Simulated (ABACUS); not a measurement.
Crystal: Ge2W.

```xyz
3
Lattice="-1.6600 1.6600 4.0960 1.6600 -1.6600 4.0960 1.6600 1.6600 -4.0960" Properties=species:S:1:pos:R:3 pbc="T T T"
W     0.0000    0.0000    0.0000
Ge    0.0000    0.0000    5.4616
Ge    0.0000    0.0000    2.7304
```

- Program: ABACUS 3.10.1
- Task: single point
- Functional: PBE
- Potentials or basis: PseudoDojo NC SR 0.4.1 PBE standard
- Cutoff: 1075 eV
- Density cutoff: 4299 eV
- Basis: plane waves
- k mesh: 11 × 11 × 11
- Occupations: fermi-dirac, width 0.05 eV
- Spin: no spin polarisation

On this cell: pressure 4.5 GPa; largest force 0.576 eV/Å; band gap on the k mesh none (metal or under the smearing width).

The same run follows on a disturbed copy (atoms moved at random, drawn with an rms of 0.05 Å):

```
W Ge
1.0
    -1.66000    1.66000    4.09600
     1.66000   -1.66000    4.09600
     1.66000    1.66000   -4.09600
W Ge
1 2
Direct
  0.00978 0.00137 0.01706
  0.66588 0.65962 0.99815
  0.32827 0.33224 0.00372
```

Q: What does the disturbed cell give?

A: The energy (extrapolated to zero smearing) moves by +6.4 meV/atom; pressure 4.6 GPa; largest force 0.787 eV/Å; band gap on the k mesh none (metal or under the smearing width).

Forces in eV/Å, atoms in the order of the input:
```
W   -0.116 -0.294 -0.092
Ge   0.207  0.109 -0.667
Ge  -0.091  0.185  0.759
```

Stress tensor (GPa, compression positive):
```
 4.41  0.07 -0.05
 0.07  4.36  0.06
-0.05  0.06  4.95
```

Caveats: the cell's inner coordinates are idealised or old, which leaves forces on the atoms.

Of two timed runs behind this (PBE single point; inputs of 3 atoms), the shorter took 1.7 min of wall time and the longer 9.8 min, on 4 MPI ranks of Intel Xeon Platinum 8488C (Sapphire Rapids). Launch command: `OMP_NUM_THREADS=1 mpirun -np 4 abacus > log`. The hosts were shared with other jobs.
